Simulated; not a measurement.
# N on an O site in BPO4, part 2 of 4

What does a N on an O site cost in BPO4, and how do its neighbours move? It is set in a cell of 48 host atoms, in the charges +1, 0, -1.

DFT PBE, scalar-relativistic, plane waves, PAW.

### 5 The log goes on: N on a O site (g), charge +0, atoms relaxed at the host's cell

The log, continued:

```text
  k-point 1 ↑: bands = ["-18.1844", "-18.1439", "-17.9479", "-17.9420", "-17.9258", "-17.7895", "-17.5666", "-17.4424", "-16.6881", "-16.6082", "-16.2498", "-16.2130", "-16.2019", "-16.0788", "-15.7354", "-15.7221", "-15.4036", "-15.3956", "-15.3934", "-15.3836", "-15.3742", "-15.3617", "-15.3556", "-15.3499", "-15.3416", "-15.3210", "-15.2898", "-15.2707", "-15.2583", "-15.2447", "-15.2155", "-11.6464", "-7.4534", "-7.4369", "-7.1416", "-7.1129", "-7.0481", "-6.9671", "-6.3019", "-6.2037", "-5.9217", "-5.8274", "-4.8706", "-4.8379", "-4.8225", "-4.7760", "-4.3183", "-4.3000", "-4.1973", "-4.1823", "-4.1727", "-4.1413", "-4.1006", "-4.0851", "-4.0298", "-3.8826", "-3.5661", "-3.5410", "-3.4364", "-3.4325", "-3.3803", "-3.3637", "-3.3191", "-2.7441", "-1.0682", "-1.0640", "-1.0546", "-1.0143", "-0.8595", "-0.8257", "-0.7290", "-0.6904", "-0.3710", "-0.3387", "-0.2876", "-0.2705", "-0.2553", "-0.1546", "-0.1060", "-0.0785", "0.4072", "0.4419", "0.4518", "0.4634", "0.4744", "0.4933", "0.5149", "0.5476", "0.5616", "0.5761", "0.6735", "0.6775", "0.6964", "0.7555", "0.7679", "0.7768", "0.8499", "0.8888", "1.0455", "1.0780", "1.2433", "1.2530", "1.2694", "1.3392", "1.4032", "1.5111", "1.6783", "1.6930", "1.7044", "1.8231", "1.8848", "1.9043", "1.9707", "1.9885", "2.0201", "2.0547", "2.1448", "2.1591", "2.1772", "2.2347", "2.2421", "2.2538", "2.2773", "2.3012", "2.3194", "2.3255", "2.5759", "2.9836", "10.8925", "10.9114", "11.0539", "11.1309", "11.1444", "11.2114", "11.5690", "11.6402", "11.6865", "11.6915", "11.7848", "11.8031", "11.8222", "11.8566", "11.9157", "11.9840", "12.2770", "12.3728", "12.3898", "12.4029", "12.4537", "12.4626", "12.5042", "12.5304", "12.5339", "12.5989", "12.6091", "12.8065", "13.0334", "13.0697", "13.1039", "13.1950", "14.0422", "14.1483", "14.5728", "14.6008", "14.6142", "14.6510", "14.7130", "14.8033", "15.1102", "15.1146", "15.1351", "15.2088", "15.6506", "15.6726", "15.7206", "15.7545"]
  k-point 2 ↑: bands = ["-18.2733", "-18.2279", "-17.8144", "-17.7978", "-17.7907", "-17.7808", "-17.7561", "-17.4621", "-16.4551", "-16.4387", "-16.4174", "-16.3983", "-16.3915", "-16.2835", "-15.7298", "-15.6149", "-15.4080", "-15.3985", "-15.3859", "-15.3804", "-15.3777", "-15.3524", "-15.3422", "-15.3302", "-15.3138", "-15.3108", "-15.2722", "-15.2669", "-15.2267", "-15.1933", "-15.1687", "-11.6609", "-7.7890", "-7.7605", "-6.8900", "-6.8722", "-6.8458", "-6.8089", "-6.6461", "-6.4959", "-5.3220", "-5.2960", "-5.2630", "-5.2144", "-4.9318", "-4.8893", "-4.5683", "-4.4402", "-4.3020", "-4.2748", "-3.8799", "-3.8400", "-3.7629", "-3.7366", "-3.7097", "-3.6970", "-3.6683", "-3.6481", "-3.5970", "-3.4889", "-3.4280", "-3.4244", "-3.3563", "-2.7429", "-1.0366", "-1.0293", "-0.9866", "-0.9196", "-0.8124", "-0.7824", "-0.7516", "-0.6930", "-0.5521", "-0.4915", "-0.4488", "-0.4182", "-0.2172", "-0.1542", "0.0122", "0.0322", "0.1791", "0.2004", "0.2089", "0.2198", "0.2288", "0.2824", "0.3164", "0.3382", "0.3731", "0.4261", "0.6929", "0.7174", "0.7890", "0.8526", "0.9412", "1.0008", "1.1585", "1.1928", "1.1973", "1.2173", "1.2514", "1.2632", "1.3223", "1.3271", "1.3629", "1.4219", "1.4707", "1.5550", "1.6888", "1.7600", "1.7956", "1.9065", "2.1002", "2.1285", "2.1707", "2.1779", "2.1989", "2.2180", "2.2386", "2.2516", "2.2713", "2.3009", "2.3169", "2.3270", "2.3503", "2.3703", "2.5927", "3.0373", "10.5788", "10.5987", "11.3114", "11.4202", "11.4258", "11.4859", "11.5508", "11.5757", "11.5896", "11.6206", "11.7761", "11.8244", "11.9159", "11.9535", "12.0092", "12.0376", "12.1500", "12.1950", "12.3320", "12.3740", "12.4174", "12.4470", "12.5233", "12.5458", "12.6784", "12.7286", "12.8019", "12.8539", "12.8853", "12.9021", "13.1514", "13.2485", "14.0035", "14.0787", "14.1218", "14.1893", "14.4813", "14.5461", "14.6294", "14.6448", "15.1105", "15.1785", "15.2013", "15.2451", "15.5019", "15.5140", "15.5818", "15.6112"]
  k-point 7 ↓: bands = ["-18.1798", "-18.1288", "-17.9476", "-17.9433", "-17.9255", "-17.7660", "-17.5797", "-17.4000", "-16.6651", "-16.5687", "-16.2117", "-16.2040", "-16.1883", "-16.0669", "-15.8768", "-15.7880", "-15.4068", "-15.3972", "-15.3841", "-15.3772", "-15.3715", "-15.3604", "-15.3482", "-15.3382", "-15.3292", "-15.2717", "-15.2585", "-15.2419", "-15.2353", "-15.1831", "-15.1772", "-10.7690", "-7.6326", "-7.5734", "-7.1531", "-7.1313", "-7.0477", "-6.9229", "-6.0925", "-5.9657", "-5.7185", "-5.5738", "-5.0182", "-4.9664", "-4.9347", "-4.9079", "-4.8536", "-4.7444", "-4.0424", "-3.9734", "-3.8644", "-3.8259", "-3.8208", "-3.7444", "-3.6778", "-3.6493", "-3.6205", "-3.5735", "-3.5470", "-3.5149", "-3.4952", "-3.4626", "-3.4170", "-2.5414", "-1.0147", "-0.9806", "-0.8862", "-0.8502", "-0.7318", "-0.7204", "-0.7114", "-0.6792", "-0.6541", "-0.6065", "-0.5105", "-0.4646", "-0.4489", "-0.2892", "0.1131", "0.1304", "0.1529", "0.1656", "0.2426", "0.2462", "0.2616", "0.2829", "0.3247", "0.4791", "0.5411", "0.6100", "0.6896", "0.7677", "0.9594", "0.9758", "1.0100", "1.0758", "1.0985", "1.1255", "1.1389", "1.1498", "1.2081", "1.2616", "1.3379", "1.4127", "1.5157", "1.5287", "1.5419", "1.5832", "1.6080", "1.6635", "1.7580", "1.9789", "2.1678", "2.1811", "2.1901", "2.1983", "2.2113", "2.2220", "2.2389", "2.2660", "2.2754", "2.2896", "2.2985", "2.3166", "2.3621", "2.3938", "3.3669", "4.4651", "10.9592", "11.0140", "11.2348", "11.2675", "11.3158", "11.3458", "11.4460", "11.5077", "11.6625", "11.7096", "11.8573", "11.8887", "11.9105", "11.9591", "12.0245", "12.0826", "12.2205", "12.2552", "12.2746", "12.3347", "12.3519", "12.3822", "12.3888", "12.5099", "12.7330", "12.7551", "12.7709", "12.8059", "12.8404", "13.0312", "13.1149", "13.1991", "14.0824", "14.1195", "14.1314", "14.1442", "14.2225", "14.2723", "14.6698", "14.7042", "15.2580", "15.2736", "15.3131", "15.3467", "15.3878", "15.4075", "15.5515", "15.6641"]
--- Relaxed structure (9 steps of the walk, 8 accepted, 0 SCFs on fresh bases) ---
  F+E_penalty+E_count = -25295.32546630 eV   max|allowed force component| = 7.611e-3 eV/Å
  atoms:
    - { symbol: B, position: [0.6252872889430645, 0.37813136224795363, 0.2562219438755878] }
    - { symbol: B, position: [0.6228215160958728, 0.8722399750122989, 0.25000103501650867] }
    - { symbol: B, position: [0.6244135821456338, 0.37525207898786256, 0.7505808795174046] }
    - { symbol: B, position: [0.127356814866076, 0.37597654597985375, 0.24991270161470386] }
    - { symbol: B, position: [0.6272275712140545, 0.8769385876997131, 0.7516196734293787] }
    - { symbol: B, position: [0.12409646856463781, 0.8745086480638539, 0.24845289636038478] }
    - { symbol: B, position: [0.12259670977993087, 0.37430859010584144, 0.7473972841256191] }
    - { symbol: B, position: [0.12497420074790475, 0.8729921444881779, 0.7454826448813038] }
    - { symbol: P, position: [0.5029901057434775, 0.5047415172770875, 0.504210770490396] }
    - { symbol: P, position: [0.49878768665179696, -5.0506750096768194e-5, 0.499915279534226] }
    - { symbol: P, position: [0.4970921127986225, 0.497679950278387, -0.0008219087237892075] }
    - { symbol: P, position: [0.0006967250572399997, 0.5002038645367732, 0.4991905591981185] }
    - { symbol: P, position: [0.4991134641661739, -0.00375146766549534, -0.0027389625961703238] }
    - { symbol: P, position: [-0.002467199881383886, -0.0005928523852294365, 0.49659386550095597] }
    - { symbol: P, position: [-0.001028837594469297, 0.49947270513753705, -0.0013969518997751335] }
    - { symbol: P, position: [0.003469506349505929, 3.5296988987001135e-5, -0.0003778921250850143] }
    - { symbol: N, position: [0.4976327102725361, 0.1930843295071088, 0.14631939905411065] }
    - { symbol: O, position: [0.49473522159797684, 0.6906662199126692, 0.1271404342163404] }
    - { symbol: O, position: [0.496130188986654, 0.19312694893662313, 0.6259688339978339] }
    - { symbol: O, position: [1.0014788845320204, 0.1930178565947248, 0.1270940143899071] }
    - { symbol: O, position: [0.49888494257359606, 0.6965658126265573, 0.6327028580946135] }
    - { symbol: O, position: [0.9963335085887295, 0.6924524253705756, 0.12533901551798113] }
    - { symbol: O, position: [0.9937421353888225, 0.19227156002207968, 0.6222231515576522] }
    - { symbol: O, position: [0.9955772450849179, 0.6928796060917113, 0.6231877076486791] }
    - { symbol: O, position: [0.07082195448630779, 0.0023992000637665933, 0.8735565308501211] }
    - { symbol: O, position: [0.06285377231231837, 0.5015505798056517, 0.8697652028187559] }
    - { symbol: O, position: [0.06217622195672898, 0.0018415141454418416, 0.368465553594965] }
    - { symbol: O, position: [0.5713128038790454, 0.005887109131862467, 0.8775298892787436] }
    - { symbol: O, position: [0.06578408192519478, 0.5020506499411492, 0.3712856211303423] }
    - { symbol: O, position: [0.564928449717492, 0.5019007070714729, 0.8743183836754689] }
    - { symbol: O, position: [0.5643878075283796, 0.001111467040831593, 0.37210127051141034] }
    - { symbol: O, position: [0.5756593976264914, 0.5159033018918568, 0.3857079592323674] }
    - { symbol: O, position: [0.6305428532409902, 0.4365449822056902, 0.6300490418762195] }
    - { symbol: O, position: [0.6295283372859402, 0.9348395134149132, 0.6270343930866261] }
    - { symbol: O, position: [0.624196465210127, 0.42942602149535836, 0.12458920644658152] }
    - { symbol: O, position: [0.13116509370279744, 0.4356458534548158, 0.6275972497190718] }
    - { symbol: O, position: [0.6277000436944621, 0.9303340554917913, 0.1256456683362559] }
    - { symbol: O, position: [0.12890984646498813, 0.9349750780600021, 0.6240988552376051] }
    - { symbol: O, position: [0.1304619235467758, 0.43467017125393603, 0.12582149048676342] }
    - { symbol: O, position: [0.13153488187256657, 0.9327840816935177, 0.12611779424712818] }
    - { symbol: O, position: [0.8083539324709861, 0.37101277682006745, 0.3747267199093817] }
    - { symbol: O, position: [0.8055322173086322, 0.8684474834394253, 0.371981758174276] }
    - { symbol: O, position: [0.8063401598499782, 0.3698484757670562, 0.8736787814576067] }
    - { symbol: O, position: [0.3099920538119949, 0.3744613741811199, 0.3745599381976201] }
    - { symbol: O, position: [0.809936384987658, 0.8713612018763726, 0.8722634541607291] }
    - { symbol: O, position: [0.3058815641576883, 0.8706909429335219, 0.3742555213543017] }
    - { symbol: O, position: [0.3037544923010776, 0.36805442779791353, 0.8710697775404714] }
    - { symbol: O, position: [0.30630270798798553, 0.8621078319569091, 0.8595607060003005] }
--- Löwdin populations: 48 sites ---
  site symbol       q [e]    m [muB]
     0      B      2.4468    -0.0135
     1      B      2.3609    -0.0016
     2      B      2.3597    -0.0001
     3      B      2.3599    -0.0001
     4      B      2.3636    -0.0003
     5      B      2.3608    -0.0000
     6      B      2.3611    -0.0001
     7      B      2.3635    -0.0006
     8      P      2.7562    -0.0003
     9      P      2.7533    -0.0001
    10      P      2.7562    -0.0006
    11      P      2.7560     0.0008
    12      P      2.8448    -0.0091
    13      P      2.7553    -0.0001
    14      P      2.7546    -0.0000
    15      P      2.7533    -0.0001
    16      N      5.4833     0.8411
    17      O      6.5976     0.0025
    18      O      6.5989     0.0007
    19      O      6.5989     0.0001
    20      O      6.6000     0.0000
    21      O      6.5995     0.0000
    22      O      6.5991     0.0003
    23      O      6.5962     0.0014
    24      O      6.5988     0.0017
    25      O      6.5990     0.0000
    26      O      6.5995     0.0000
    27      O      6.5940     0.0118
    28      O      6.5989     0.0018
    29      O      6.5991     0.0013
    30      O      6.5951     0.0024
    31      O      6.5975     0.0041
    32      O      6.5985     0.0015
    33      O      6.5978     0.0001
    34      O      6.5909     0.0238
    35      O      6.5986     0.0015
    36      O      6.5764     0.0776
    37      O      6.6010     0.0004
    38      O      6.5997     0.0002
    39      O      6.5986     0.0001
    40      O      6.5941     0.0213
    41      O      6.5979     0.0009
    42      O      6.5995     0.0000
    43      O      6.5950     0.0000
    44      O      6.6000     0.0016
    45      O      6.5993     0.0001
    46      O      6.6012     0.0013
    47      O      6.5923     0.0207
  spilling = 0.015284 (of n_electrons = 255.000000)
```

It took 6.8 min on 4 threads of Arm Neoverse V1, shared host; peak memory 2.6 GiB.

Step by step:

```tsv
step	energy from step 1 (eV/cell)	largest force component (eV/Å)
1	0.0000	1.6979
2	-0.1016	0.9831
3	-0.1684	0.2804
4x	-0.1313	0.6288
5	-0.1860	0.2889
6	-0.1892	0.1175
7	-0.1912	0.0766
8	-0.1919	0.0076
9	-0.1919	0.0076
```

Step 1 is the start. Step 9 solves the same geometry again. 1 step was tried and not accepted (marked x).

The atom that moved most is N17, by 0.18 Å.

Total moment 1.00 μB. The largest moments inside atomic spheres (μB): N17 (0.44).

### 6 Charge state -1


Contents of input.yaml:

```yaml
crystal:
  lattice:
    - [0.0, -8.871071045, 0.0]
    - [8.871071045, 0.0, 0.0]
    - [-4.4355355225, 4.4355355225, 6.7077189198]
  atoms:
    - { symbol: B, position: [0.6252872889, 0.3781313622, 0.2562219439] }
    - { symbol: B, position: [0.6228215161, 0.872239975, 0.250001035] }
    - { symbol: B, position: [0.6244135821, 0.375252079, 0.7505808795] }
    - { symbol: B, position: [0.1273568149, 0.375976546, 0.2499127016] }
    - { symbol: B, position: [0.6272275712, 0.8769385877, 0.7516196734] }
    - { symbol: B, position: [0.1240964686, 0.8745086481, 0.2484528964] }
    - { symbol: B, position: [0.1225967098, 0.3743085901, 0.7473972841] }
    - { symbol: B, position: [0.1249742007, 0.8729921445, 0.7454826449] }
    - { symbol: P, position: [0.5029901057, 0.5047415173, 0.5042107705] }
    - { symbol: P, position: [0.4987876867, -5.05068e-05, 0.4999152795] }
    - { symbol: P, position: [0.4970921128, 0.4976799503, -0.0008219087] }
    - { symbol: P, position: [0.0006967251, 0.5002038645, 0.4991905592] }
    - { symbol: P, position: [0.4991134642, -0.0037514677, -0.0027389626] }
    - { symbol: P, position: [-0.0024671999, -0.0005928524, 0.4965938655] }
    - { symbol: P, position: [-0.0010288376, 0.4994727051, -0.0013969519] }
    - { symbol: P, position: [0.0034695063, 3.5297e-05, -0.0003778921] }
    - { symbol: "N", position: [0.4976327103, 0.1930843295, 0.1463193991] }
    - { symbol: O, position: [0.4947352216, 0.6906662199, 0.1271404342] }
    - { symbol: O, position: [0.496130189, 0.1931269489, 0.625968834] }
    - { symbol: O, position: [1.0014788845, 0.1930178566, 0.1270940144] }
    - { symbol: O, position: [0.4988849426, 0.6965658126, 0.6327028581] }
    - { symbol: O, position: [0.9963335086, 0.6924524254, 0.1253390155] }
    - { symbol: O, position: [0.9937421354, 0.19227156, 0.6222231516] }
    - { symbol: O, position: [0.9955772451, 0.6928796061, 0.6231877076] }
    - { symbol: O, position: [0.0708219545, 0.0023992001, 0.8735565309] }
    - { symbol: O, position: [0.0628537723, 0.5015505798, 0.8697652028] }
    - { symbol: O, position: [0.062176222, 0.0018415141, 0.3684655536] }
    - { symbol: O, position: [0.5713128039, 0.0058871091, 0.8775298893] }
    - { symbol: O, position: [0.0657840819, 0.5020506499, 0.3712856211] }
    - { symbol: O, position: [0.5649284497, 0.5019007071, 0.8743183837] }
    - { symbol: O, position: [0.5643878075, 0.001111467, 0.3721012705] }
    - { symbol: O, position: [0.5756593976, 0.5159033019, 0.3857079592] }
    - { symbol: O, position: [0.6305428532, 0.4365449822, 0.6300490419] }
    - { symbol: O, position: [0.6295283373, 0.9348395134, 0.6270343931] }
    - { symbol: O, position: [0.6241964652, 0.4294260215, 0.1245892064] }
    - { symbol: O, position: [0.1311650937, 0.4356458535, 0.6275972497] }
    - { symbol: O, position: [0.6277000437, 0.9303340555, 0.1256456683] }
    - { symbol: O, position: [0.1289098465, 0.9349750781, 0.6240988552] }
    - { symbol: O, position: [0.1304619235, 0.4346701713, 0.1258214905] }
    - { symbol: O, position: [0.1315348819, 0.9327840817, 0.1261177942] }
    - { symbol: O, position: [0.8083539325, 0.3710127768, 0.3747267199] }
    - { symbol: O, position: [0.8055322173, 0.8684474834, 0.3719817582] }
    - { symbol: O, position: [0.8063401598, 0.3698484758, 0.8736787815] }
    - { symbol: O, position: [0.3099920538, 0.3744613742, 0.3745599382] }
    - { symbol: O, position: [0.809936385, 0.8713612019, 0.8722634542] }
    - { symbol: O, position: [0.3058815642, 0.8706909429, 0.3742555214] }
    - { symbol: O, position: [0.3037544923, 0.3680544278, 0.8710697775] }
    - { symbol: O, position: [0.306302708, 0.862107832, 0.859560706] }
  host:
    lattice:
      - [-2.2177677612, 2.2177677612, 3.3538594599]
      - [2.2177677612, -2.2177677612, 3.3538594599]
      - [2.2177677612, 2.2177677612, -3.3538594599]
    atoms:
      - { symbol: B, position: [0.25, 0.75, 0.5] }
      - { symbol: P, position: [0.0, 0.0, 0.0] }
      - { symbol: O, position: [0.2595349749, 0.3858044938, 0.3914433855] }
      - { symbol: O, position: [0.6141955062, 0.0056388917, 0.8737304811] }
      - { symbol: O, position: [0.9943611083, 0.8680915894, 0.6085566145] }
      - { symbol: O, position: [0.1319084106, 0.7404650251, 0.1262695189] }
total_charge: -1
basis:
  ecutwfc: 420
  xc_grid: 2
kpoints:
  mp_grid: { grid: [2, 2, 2], shift: [0.0, 0.0, 0.0] }
hamiltonian:
  xc: pbe
scf:
  occupations: { method: gaussian, width: 0.01 }
output:
  forces: true
  stress: false
  eigenvalues: true
  charged_corrections:
    defect_position: [0.49718055, 0.19290225, 0.12694804]
    epsilon: [[4.8402, 0.0, 0.0], [0.0, 4.8402, 0.0], [0.0, 0.0, 5.291]]
  write_density: true
  write_potential: true
  elf: true
  volumetric_format: npy
relax:
  adjacent_minimum: "off"
  f_tol: 0.025
  max_steps: 45
```

The run is started by

```bash
$ dft run input.yaml --threads 4 --pin off --max-ram 6144MiB --backend cpu --events-out ev --progress --plain --runs-dir out
```

Output (excerpt; [...] marks lines left out):

```text
Warning: RAYON_NUM_THREADS=4 ignored (pool sized by the plan → 4); use --threads N
[...]
[... 5 set-up lines as earlier in the session ...]
[...]
  atom   3  B      0.00032703     0.00232519     0.00117193
  atom   4  B      0.00016563    -0.00106262     0.00110782
  atom   5  B     -0.00019583    -0.00068354    -0.00185628
  atom   6  B      0.00113500    -0.00069044     0.00076477
  atom   7  B     -0.00073409    -0.00180206     0.00093575
  atom   8  B      0.00016750     0.00064596    -0.00144155
[...]
--- Charged-cell corrections in eV (Makov–Payne, q = -1.000 e, ε = [4.840, 4.840, 5.291]) ---
  F (periodic)     = -25290.876174  (uncorrected; the corrections below are reported, never added to it)
```

(Continued in part 3 of 4.)
